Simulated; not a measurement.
**CO2 on P (001)**

Aim: for P, find where and how strongly CO2 adsorbs.

Method: DFT PBE+D3(BJ), scalar-relativistic, plane waves, PAW.

6 further runs of the same task are left out: 2 that didn't finish, 4 set aside as unsound or not needed.

## (1) The structure to begin with

It takes space group P1 (No. 1, triclinic). Conventional cell: a = 3.323 Å, b = 5.360 Å, c = 22.651 Å, α = 90.00°, β = 90.00°, γ = 108.06°. P (site symmetry 1) is surrounded by 2 P at 2.23 Å. Around P (site symmetry 1) lie 3 P at 2.23 to 2.25 Å. P (site symmetry 1) is surrounded by 3 P at 2.24 to 2.25 Å. P (site symmetry 1) has 3 P at 2.22 to 2.24 Å in its first shell of neighbours. P (site symmetry 1) has 3 P at 2.19 to 2.22 Å in its first shell of neighbours. P (site symmetry 1) has 2 P at 2.19 Å in its first shell of neighbours.

Structure file:

```cif
data_structure
_symmetry_space_group_name_H-M 'P 1'
_symmetry_Int_Tables_number 1
_cell_length_a 6.6450
_cell_length_b 5.3597
_cell_length_c 22.6511
_cell_angle_alpha 90.000
_cell_angle_beta 90.000
_cell_angle_gamma 108.056
_cell_volume 767.00
loop_
_atom_site_label
_atom_site_type_symbol
_atom_site_fract_x
_atom_site_fract_y
_atom_site_fract_z
_atom_site_occupancy
P1 P 0.44681 0.78724 0.37526 1
P2 P 0.94681 0.78724 0.37526 1
P3 P 0.19681 0.78724 0.44078 1
P4 P 0.69681 0.78724 0.44078 1
P5 P 0.30319 0.21276 0.46724 1
P6 P 0.80319 0.21276 0.46724 1
P7 P 0.04792 0.19180 0.53309 1
P8 P 0.54792 0.19180 0.53309 1
P9 P 0.43971 0.76199 0.54870 1
P10 P 0.93971 0.76199 0.54870 1
P11 P 0.17117 0.68867 0.60941 1
P12 P 0.67117 0.68867 0.60941 1
```

Planes are indexed in the bulk's conventional cell (Cmce (No. 64)), a = 3.323 Å, b = 10.192 Å, c = 4.167 Å, α = 90.00°, β = 90.00°, γ = 90.00°.

This (001) slab, 5.7 Å thick as cut, with 17 Å of vacuum, in a 2×1 surface cell; its outer planes are P (top) and P (bottom), was relaxed beforehand with its lower half held: -9068.0804 eV, work function 5.08 eV (top face), 5.42 eV (bottom face), dipole along +c 0.065 e·Å per cell.

## (2) CO2 at the top (P) site

Input file input.yaml:

```yaml
crystal:
  lattice:
    - [6.64504867, 0.0, 0.0]
    - [-1.6612621675, 5.095760436, 0.0]
    - [0.0, 0.0, 25.691074458]
  atoms:
    - { symbol: P, position: [0.4468098271, 0.7872393084, 0.3308542044] }
    - { symbol: P, position: [0.9468098271, 0.7872393084, 0.3308542044] }
    - { symbol: P, position: [0.1968098271, 0.7872393084, 0.3886257406] }
    - { symbol: P, position: [0.6968098271, 0.7872393084, 0.3886257406] }
    - { symbol: P, position: [0.3031901729, 0.2127606916, 0.4119497154] }
    - { symbol: P, position: [0.8031901729, 0.2127606916, 0.4119497154] }
    - { symbol: P, position: [0.0479243804, 0.1918003598, 0.4700118413] }
    - { symbol: P, position: [0.5479243804, 0.1918003598, 0.4700118413] }
    - { symbol: P, position: [0.4397086633, 0.7619896236, 0.483770946] }
    - { symbol: P, position: [0.9397086633, 0.7619896236, 0.483770946] }
    - { symbol: P, position: [0.1711707321, 0.6886725881, 0.5372971633] }
    - { symbol: P, position: [0.6711707321, 0.6886725881, 0.5372971633] }
    - { symbol: O, position: [0.1711707321, 0.6886725881, 0.6283793796] }
    - { symbol: C, position: [0.1283832947, 0.482927833, 0.6486198721] }
    - { symbol: O, position: [0.0855958574, 0.277183078, 0.6688603646] }
basis:
  ecutwfc: 420
kpoints:
  mp_grid: { grid: [5, 6, 1] }
hamiltonian:
  xc: pbe
  dispersion: d3bj
scf:
  occupations: { method: gaussian, width: 0.1 }
output:
  forces: true
  eigenvalues: true
  write_density: true
  write_potential: true
  elf: true
  volumetric_format: npy
relax:
  adjacent_minimum: "off"
  f_tol: 0.03
  max_steps: 70
  constraints: [{ sites: [0, 1, 2, 3, 4, 5] }]
efield:
  axis: 3
  dipole_correction: true
  ramp_width: 0.04
```

The run is started by

```
$ dft run input.yaml --threads 2 --pin off --max-ram 5120MiB --backend cpu --events-out ev --progress --plain --runs-dir out
```

Standard output:

```text
Warning: RAYON_NUM_THREADS=2 ignored (pool sized by the plan → 2); use --threads N
Engine: dft, aarch64-unknown-linux-gnu
Pseudopotentials: kind: paw
Pseudopotential: P, paw, valence charge 5, recommended cutoff 420 eV (normal), P.paw
Pseudopotential: O, paw, valence charge 6, recommended cutoff 420 eV (normal), O.paw
Pseudopotential: C, paw, valence charge 4, recommended cutoff 420 eV (normal), C.paw
Functional definition: PBE
  parameter kappa = 0.804
  parameter beta = 0.06672455060314922
  exchange = pbe_x(kappa = kappa, mu = beta*pi^2/3)
  correlation = pbe_c(beta = beta)
Crystal: 15 atoms, lattice volume = 869.940 Å³
Basis set: ecut = 420 eV, 16931 PW (Γ), exchange–correlation on 90×72×360 points (8 copies of the dense FFT grid, shifted against one another)
Bands: 53, of which v1, the nominal top of the filled ones, is band 38 counted from 1 (37 counted from 0)
Symmetry: 1 space group operations
Space group: P1 (ITA 1), of the structure as read, at distance tolerance 9.5e-5 Å
k-points: 16 of 30 (time reversal used)
Non-local potential: P, projectors of the file, l = 0: 2, l = 1: 2, l = 2: 2
Non-local potential: O, projectors of the file, l = 0: 2, l = 1: 2, l = 2: 1
Non-local potential: C, projectors of the file, l = 0: 2, l = 1: 2, l = 2: 1
PAW form: soft (Blöchl's): semilocal exchange-correlation on the pseudo side does not see the compensation charge
PAW one-centre angular grid: P, 110 points (default); XC on 64 Gauss nodes
PAW one-centre angular grid: O, 110 points (default); XC on 64 Gauss nodes
PAW one-centre angular grid: C, 110 points (default); XC on 64 Gauss nodes
Initial density: superposition of atomic densities (neutral atoms: chi_scale 0, normalization atom), corrected by the library's trained network
Initial wavefunctions: pseudopotential atomic-orbital guess
Functional: x = pbe(κ = 0.804, μ = 0.2195149727645171), c = pbe(β = 0.06672455060314922)
SCF iter   1: F=—  HF=-10452.471525 eV  |F-HF|=—  |Δ(HF+E_count)|=         —  Δρ=3.62e-3  dr2=4.03e-1  ethr=1.77e-3  p=0.072 e·Å  D=1.50e-2 V/Å  ΔV_dip=-0.39 eV  dr2_dipole=7.00e-2  V_vac-E_F(+/−)=5.30/5.68 eV  ⟨swp⟩=9.5  Hψ=5177  notcnv=0  defer=24
efield: sawtooth ramp at fractional position 0.9799 (placed from the atoms, in the widest stretch of the axis that holds none; the zero of the levels goes with the place), width 0.0400; the density the first Hamiltonian is built on has a dipole p = 0.072 e·Å; the dipole correction subtracts the counter field D = 1.50e-2 V/Å, which shifts the + side's vacuum level by -0.39 eV against the − side's; the planar-averaged density in the ramp window peaks in size at 1.7e-6 e/Å³
preconditioner: auto → LDOS  [metal: Δε(μ)=0.016 eV  Ē_g=8.914 eV  σ=0.100 eV  W_gap=0.09  n_scr=86 (ndim 8)  ℏωp=10.7 eV  f_vac=0.619  D(μ)=8.42/eV (n_scr^D=32)  β→1.0]
SCF iter   2: F=—  HF=-10452.457234 eV  |F-HF|=—  |Δ(HF+E_count)|=   1.43e-2  Δρ=5.00e-3  dr2=2.43e-1  ethr=5.30e-4  p=0.174 e·Å  D=3.61e-2 V/Å  ΔV_dip=-0.93 eV  dr2_dipole=3.54e-3  V_vac-E_F(+/−)=4.51/5.43 eV  ⟨swp⟩=3.0  Hψ=1759  notcnv=0  defer=123
SCF iter   3: F=—  HF=-10452.409138 eV  |F-HF|=—  |Δ(HF+E_count)|=   4.81e-2  Δρ=1.98e-3  dr2=4.34e-2  ethr=3.20e-4  p=0.176 e·Å  D=3.66e-2 V/Å  ΔV_dip=-0.94 eV  dr2_dipole=1.36e-3  V_vac-E_F(+/−)=4.53/5.47 eV  ⟨swp⟩=2.1  Hψ=1453  notcnv=0  defer=97
SCF iter   4: F=—  HF=-10452.403057 eV  |F-HF|=—  |Δ(HF+E_count)|=   6.08e-3  Δρ=6.49e-4  dr2=8.14e-3  ethr=5.71e-5  p=0.178 e·Å  D=3.70e-2 V/Å  ΔV_dip=-0.95 eV  dr2_dipole=2.25e-4  V_vac-E_F(+/−)=4.51/5.46 eV  ⟨swp⟩=2.0  Hψ=1123  notcnv=0  defer=97
SCF iter   5: F=—  HF=-10452.402080 eV  |F-HF|=—  |Δ(HF+E_count)|=   9.77e-4  Δρ=3.45e-4  dr2=2.54e-3  ethr=1.07e-5  p=0.185 e·Å  D=3.84e-2 V/Å  ΔV_dip=-0.99 eV  dr2_dipole=4.02e-7  V_vac-E_F(+/−)=4.46/5.44 eV  ⟨swp⟩=2.0  Hψ=1341  notcnv=0  defer=94
SCF iter   6: F=—  HF=-10452.401845 eV  |F-HF|=—  |Δ(HF+E_count)|=   2.35e-4  Δρ=1.96e-4  dr2=8.44e-4  ethr=3.34e-6  p=0.184 e·Å  D=3.83e-2 V/Å  ΔV_dip=-0.99 eV  dr2_dipole=1.84e-6  V_vac-E_F(+/−)=4.45/5.44 eV  ⟨swp⟩=2.0  Hψ=1183  notcnv=0  defer=101
SCF iter   7: F=—  HF=-10452.401739 eV  |F-HF|=—  |Δ(HF+E_count)|=   1.06e-4  Δρ=6.63e-5  dr2=9.79e-5  ethr=1.11e-6  p=0.184 e·Å  D=3.82e-2 V/Å  ΔV_dip=-0.98 eV  dr2_dipole=9.95e-8  V_vac-E_F(+/−)=4.45/5.44 eV  ⟨swp⟩=2.4  Hψ=1134  notcnv=0  defer=104
SCF iter   8: F=-10452.401728 eV  HF=-10452.401727 eV  |F-HF|=1.09e-6  |Δ(HF+E_count)|=   1.19e-5  Δρ=2.51e-5  dr2=1.01e-5  ethr=2.96e-8  p=0.184 e·Å  D=3.82e-2 V/Å  ΔV_dip=-0.98 eV  dr2_dipole=1.56e-8  V_vac-E_F(+/−)=4.45/5.44 eV  ⟨swp⟩=25.4  Hψ=10645  notcnv=0
SCF 1 converged in 8 iterations: F = -10452.401728 eV  dr2 = 1.01e-5
relax step   1: F+E_penalty+E_count = -10452.40172778 eV  Δ(F+E_penalty+E_count) = +0.000e0 eV  max|allowed force component| = 1.779e0 eV/Å  Δτ_max = 0.0000 Å  (8 SCF iters, dr2 threshold 2.25e-5 eV, accepted)
[... from here on, the SCF cycles and remarks between the steps are left out, and one step in 5 is shown ...]
relax step   2: F+E_penalty+E_count = -10452.78248574 eV  Δ(F+E_penalty+E_count) = -3.808e-1 eV  max|allowed force component| = 9.565e-1 eV/Å  Δτ_max = 0.1973 Å  (7 SCF iters, dr2 threshold 1.00e-4 eV, accepted)
relax step   5: F+E_penalty+E_count = -10453.02911457 eV  Δ(F+E_penalty+E_count) = -4.935e-2 eV  max|allowed force component| = 6.345e-1 eV/Å  Δτ_max = 0.1324 Å  (8 SCF iters, dr2 threshold 1.00e-4 eV, accepted)
relax step  10: F+E_penalty+E_count = -10453.16142487 eV  Δ(F+E_penalty+E_count) = -1.211e-4 eV  max|allowed force component| = 3.122e-1 eV/Å  Δτ_max = 0.1000 Å  (10 SCF iters, accepted)
relax step  15: F+E_penalty+E_count = -10453.18332747 eV  Δ(F+E_penalty+E_count) = -2.486e-3 eV  max|allowed force component| = 3.572e-1 eV/Å  Δτ_max = 0.0721 Å  (6 SCF iters, dr2 threshold 1.00e-4 eV, accepted)
relax step  20: F+E_penalty+E_count = -10453.24200103 eV  Δ(F+E_penalty+E_count) = -3.122e-2 eV  max|allowed force component| = 4.245e-1 eV/Å  Δτ_max = 0.1939 Å  (7 SCF iters, dr2 threshold 1.00e-4 eV, accepted)
relax step  25: F+E_penalty+E_count = -10453.31343405 eV  Δ(F+E_penalty+E_count) = -1.983e-3 eV  max|allowed force component| = 3.528e-2 eV/Å  Δτ_max = 0.0638 Å  (10 SCF iters, accepted)
relax step  30: F+E_penalty+E_count = -10453.32206473 eV  Δ(F+E_penalty+E_count) = -3.176e-3 eV  max|allowed force component| = 5.211e-1 eV/Å  Δτ_max = 0.1946 Å  (7 SCF iters, dr2 threshold 1.00e-4 eV, accepted)
relax step  35: F+E_penalty+E_count = -10453.35528636 eV  Δ(F+E_penalty+E_count) = -6.531e-3 eV  max|allowed force component| = 2.823e-1 eV/Å  Δτ_max = 0.1946 Å  (7 SCF iters, dr2 threshold 6.03e-5 eV, accepted)
relax step  40: F+E_penalty+E_count = -10453.36923457 eV  Δ(F+E_penalty+E_count) = -6.345e-8 eV  max|allowed force component| = 1.064e-2 eV/Å  Δτ_max = 0.0000 Å  (4 SCF iters, accepted)
relax step  43: F+E_penalty+E_count = -10453.37067725 eV  Δ(F+E_penalty+E_count) = -4.515e-7 eV  max|allowed force component| = 2.233e-2 eV/Å  Δτ_max = 0.0000 Å  (4 SCF iters, accepted)
WARN: The output density's exchange-correlation potential varies sharply where the density is thin. Do not read a vacuum level from v_tot or v_xc, or from such a field of the output density. On a cell that repeats whose density bears no net charge and no dipole along the vacuum's axis use v_es (v_loc + v_h of the components); under efield.dipole_correction with no amplitude use v_es + v_field, which holds any external_charges[].barrier, or the levels of the report's work_function block, which leave it out; under a non-zero efield.amplitude the vacuum is tilted and has no level; on a cell that repeats and bears such a dipole with no correction it is tilted too, and efield.dipole_correction with no amplitude gives each side of its ramp a level where efield: is served; in a cell that repeats whose density bears a net charge (total_charge, or a fill off its count) it is curved and has none; of a slab under crystal.periodic whose density bears no net charge use v_es, which has a level on each side, short of where the two are joined; of another it falls or rises all the way out and has none; of a slab beside external_charges read slab_vacuum_level instead, which it has where they leave it neutral. The grid or the basis barely resolves most such structure, and the values can differ between equally converged runs; as a rule a tighter scf.convergence.dr2_threshold does not remove it. Where the density itself ripples (under the LDA too) a higher basis.ecutwfc lessens it. The files hold the spikes' plane waves up to the density's cutoff. Files: v_tot_of_output_density and the like, and their columns of v_z.tsv (output.write_potential); v_xc_of_output_density and the like, and their columns of v_comp_z.tsv (output.write_potential_components). Measured: with its Gaussian average of σ = 0.25 Å subtracted twice, the exchange-correlation potential is over 0.1 eV at 513 of the grid points where the equally averaged density (valence and model cores) is under 1e-3 e/Å³, and 0.423 eV at the most among them, at an averaged density of 8.8e-4 e/Å³. The input density's (outcome.potential() and, of a run that writes arrays, v_tot and v_xc) is over 0.1 eV, so measured, at 510 points of its own thin density, 0.423 eV at the most. See output.write_potential in the manual, Limitations
SCF converged after 4 iterations
Free energy (F): -10453.370677 eV
Harris-Foulkes:  -10453.370677 eV  (|F-HF|=1.08e-8)
Internal energy: -10453.340434 eV  (E = F + TS)
E sigma→0 (E₀):  -10453.355556 eV
Entropy (-TS):   -0.030243 eV (-2.016 meV/atom)
Fermi energy:    -1.288131 eV
Dipole field:    D = 0.033181 V/Å  (p = 0.159518 e·Å, saw-weighted, corrected)
Work function:   Φ+ = 4.4915 eV   Φ− = 5.3439 eV
Levels:          The Fermi level and band energies are counted from a zero that moves with the ramp; work functions are not
--- Per-component energies (eV) ---
  E_band       = -666.788230
  E_kinetic    = 1273.333766
  E_local      = -31849.345601  (includes V_loc(G=0)·N_el)
  E_nonlocal   = 530.001466
  E_hartree    = 15255.839328
  E_xc         = -925.103942
  E_vxc        = -965.709344  (∫ρ·V_xc dr)
  E_paw        = -7247.154398  (= ΣΔE_a)
  E_vpaw       = -168.565639  (= ΣTr[D̂ρ^β])
  E_aug_tail   = 0.004928  (compensation charges beyond the density's cutoff)
  E_efield     = 0.002646  (sawtooth field / dipole correction)
  E_vefield    = 1.810815  (∫n·V_field dr)
  E_ewald      = 12512.664977
  E_disp       = -3.583604  (pairwise vdW)
  E_smearing   = -0.030243  (= −TS)
  E_closure    = 0.000000  (closes the sum)
  Σ components = -10453.370677   (vs F -10453.370677, Δ=0.00e0)
--- Forces (eV/Å), atoms counted from 1 ---
  atom   1  P      0.01054625    -0.10798873     0.80382039
  atom   2  P      0.01407205    -0.09693785     0.80788279
  atom   3  P     -0.00612826    -0.22255427    -1.30719831
  atom   4  P     -0.02485158    -0.22592292    -1.30027006
  atom   5  P      0.02735484     0.32848690     0.50435434
  atom   6  P     -0.02442295     0.32708050     0.48670285
  atom   7  P      0.00103959    -0.00109539     0.00198160
  atom   8  P     -0.00238137    -0.00070422     0.00022965
  atom   9  P     -0.00034400     0.00105636     0.00321478
  atom  10  P     -0.00026565    -0.00223270    -0.00571134
  atom  11  P      0.00343429     0.00034685     0.00258581
  atom  12  P     -0.00075956     0.00083845     0.00280689
  atom  13  O      0.00155785    -0.02225887    -0.01801873
  atom  14  C      0.00204547    -0.00043683     0.00079608
  atom  15  O     -0.00090029     0.02232620     0.01681929
  max |Σ_I F_I| component: 3.98e-6 eV/Å
--- Band table (eV; the first three rows and the last of 16) ---
[... 4 lines left out ...]
--- Relaxed structure (43 steps of the walk, 41 accepted, 0 SCFs on fresh bases) ---
  F+E_penalty+E_count = -10453.37067725 eV   max|allowed force component| = 2.233e-2 eV/Å
  atoms:
    - { symbol: P, position: [0.44680982710000006, 0.7872393084000001, 0.33085420440000013] }
    - { symbol: P, position: [0.9468098271000001, 0.7872393084000001, 0.33085420440000013] }
    - { symbol: P, position: [0.19680982710000003, 0.7872393084000001, 0.3886257406000001] }
    - { symbol: P, position: [0.6968098271000001, 0.7872393084000001, 0.3886257406000001] }
    - { symbol: P, position: [0.30319017290000005, 0.21276069160000002, 0.41194971540000014] }
    - { symbol: P, position: [0.8031901729000003, 0.21276069160000002, 0.41194971540000014] }
    - { symbol: P, position: [0.03500694745164259, 0.1410045404176091, 0.4708697523106542] }
    - { symbol: P, position: [0.5354809866565173, 0.14066964649901367, 0.4711830864275301] }
    - { symbol: P, position: [0.4164066971925167, 0.6623797870057393, 0.46503614936552534] }
    - { symbol: P, position: [0.9166097569269633, 0.6630278582382542, 0.4651216724971346] }
    - { symbol: P, position: [0.13261575913196333, 0.5292244908176665, 0.5176428903099111] }
    - { symbol: P, position: [0.6339539056581298, 0.5321290210522414, 0.5177014235495099] }
    - { symbol: O, position: [0.3572401090779009, 0.4412951443710337, 0.6526725966091822] }
    - { symbol: C, position: [0.3104486394576675, 0.2550472086530347, 0.6260731295430279] }
    - { symbol: O, position: [0.26322450366173555, 0.06697510754815225, 0.5997828675854043] }
```

Run time: 40 min. Hardware: 2 threads of Arm Neoverse V1, shared host; peak memory 1.6 GiB.

The steps of the relaxation:

```
step  energy from step 1 (eV/cell)  largest force component (eV/Å)
   1                        0.0000                          1.7786
   2                       -0.3808                          0.9565
   3                       -0.5321                          0.6181
   4                       -0.5780                          0.5207
   5                       -0.6274                          0.6345
   6                       -0.6866                          0.9205
   7                       -0.7218                          1.4686
   8                       -0.6973                          1.7030
   9                       -0.7596                          0.1126
  10                       -0.7597                          0.3122
  11                       -0.7693                          0.0747
  12                       -0.7731                          0.1188
  13                       -0.7764                          0.4032
  14                       -0.7791                          0.4017
  15                       -0.7816                          0.3572
  16                       -0.7840                          0.4058
  17                       -0.7868                          0.5289
  18                       -0.7918                          0.5973
  19                       -0.8090                          0.5639
  20                       -0.8403                          0.4245
  21                       -0.8893                          0.2840
  22                       -0.8503                          0.7288
  23                       -0.9025                          0.2758
  24                       -0.9097                          0.0795
  25                       -0.9117                          0.0353
  26                       -0.9124                          0.0157
  27                       -0.9136                          0.0628
  28                       -0.9154                          0.2962
  29                       -0.9172                          0.4135
  30                       -0.9203                          0.5211
  31                       -0.9255                          0.5079
  32                       -0.9328                          0.4298
  33                       -0.9399                          0.3647
  34                       -0.9470                          0.2993
  35                       -0.9536                          0.2823
  36                       -0.9586                          0.3488
  37                       -0.9616                          0.4800
  38                       -0.9653                          0.2115
  39                       -0.9675                          0.0104
  40                       -0.9675                          0.0106
  41                       -0.9687                          0.1026
  42                       -0.9689                          0.0220
  43                       -0.9689                          0.0223
```

Step 1 is the start. Steps 8, 22 were tried and not accepted.

The cell repeats along c, and a dipole correction in the vacuum removes the field between the copies.

Atoms 1, 2, 3, 4, 5, 6, counted from 1, stay fixed.

From the log: work function 4.49 eV (top face), 5.34 eV (bottom face); dipole along +c 0.160 e·Å per cell.

Plane-averaged electrostatic potential energy of an electron across the slab, counted from the Fermi level:

(z (Å), V (eV)): (2.57, 5.34), (2.85, 5.34), (3.43, 5.34), (3.71, 5.34), (4.28, 5.34), (4.57, 5.34), (5.14, 5.34), (5.42, 5.34), (5.71, 5.34), (6.28, 5.31), (6.57, 5.26), (7.14, 4.87), (7.42, 4.24), (7.99, -0.08), (8.28, -2.91), (8.56, -3.83), (9.13, -1.06), (9.42, -2.07), (9.99, -8.79), (10.28, -10.69), (10.85, -6.79), (11.13, -4.93), (11.42, -6.59), (11.99, -13.97), (12.27, -12.61), (12.85, -6.26), (13.13, -6.15), (13.70, -2.67), (13.99, 0.75), (14.27, 2.80), (14.84, 3.37), (15.13, 2.38), (15.70, 0.90), (15.99, 0.76), (16.56, 1.10), (16.84, 1.79), (17.13, 2.80), (17.70, 4.32), (17.98, 4.44), (18.55, 4.48), (18.84, 4.49), (19.41, 4.49), (19.70, 4.49), (19.98, 4.49), (20.55, 4.49), (20.84, 4.49), (21.41, 4.49), (21.69, 4.49), (22.27, 4.49), (22.55, 4.49)

Density in a lattice plane of the grid's cell (edges 5.36 and 25.69 Å, at 0.303 of the third edge), which holds P and C.

Values in e/Å³, 12 rows by 6 columns:
```
0.00 0.00 0.00 0.00 0.00 0.00
0.00 0.00 0.00 0.00 0.00 0.00
0.00 0.00 0.00 0.00 0.00 0.00
0.01 0.11 1.26 1.46 0.03 0.00
1.38 1.38 0.11 0.03 0.02 0.03
0.06 0.06 0.07 0.37 0.54 0.11
0.46 0.24 0.69 0.16 0.29 0.43
0.07 0.02 0.02 0.09 0.44 0.40
0.00 0.00 0.00 0.00 0.01 0.00
0.00 0.00 0.00 0.00 0.00 0.00
0.00 0.00 0.00 0.00 0.00 0.00
0.00 0.00 0.00 0.00 0.00 0.00
```
Columns run along the first of these edges and rows up along the second, over one cell in 6 and 12 even steps from the bottom left corner. Atoms in the plane (fractional): P at (0.21, 0.41), C at (0.26, 0.63).

ELF in the same plane.

Ten even steps from '0' (0.00) to '9' (0.92):
```
000000
000000
000000
000000
000000
004400
258930
975102
000560
100682
264782
829166
222378
100796
000120
000000
000000
000000
000000
000000
```
Columns run along the first of these edges and rows up along the second, over one cell in 6 and 20 even steps from the bottom left corner. Atoms in the plane (fractional): P at (0.21, 0.41), C at (0.26, 0.63).

Both are smooth fields of the valence electrons: close to the nuclei they are not physical.

Maxima of ELF outside the ion cores: 0.98 beside P, off the lines to its neighbours, 1.0 Å from P; 0.90 on the P–P line, 0.8 Å from P; 0.88 beside O, off the lines to its neighbours, 0.6 Å from O.

[end of part 1 of 4]
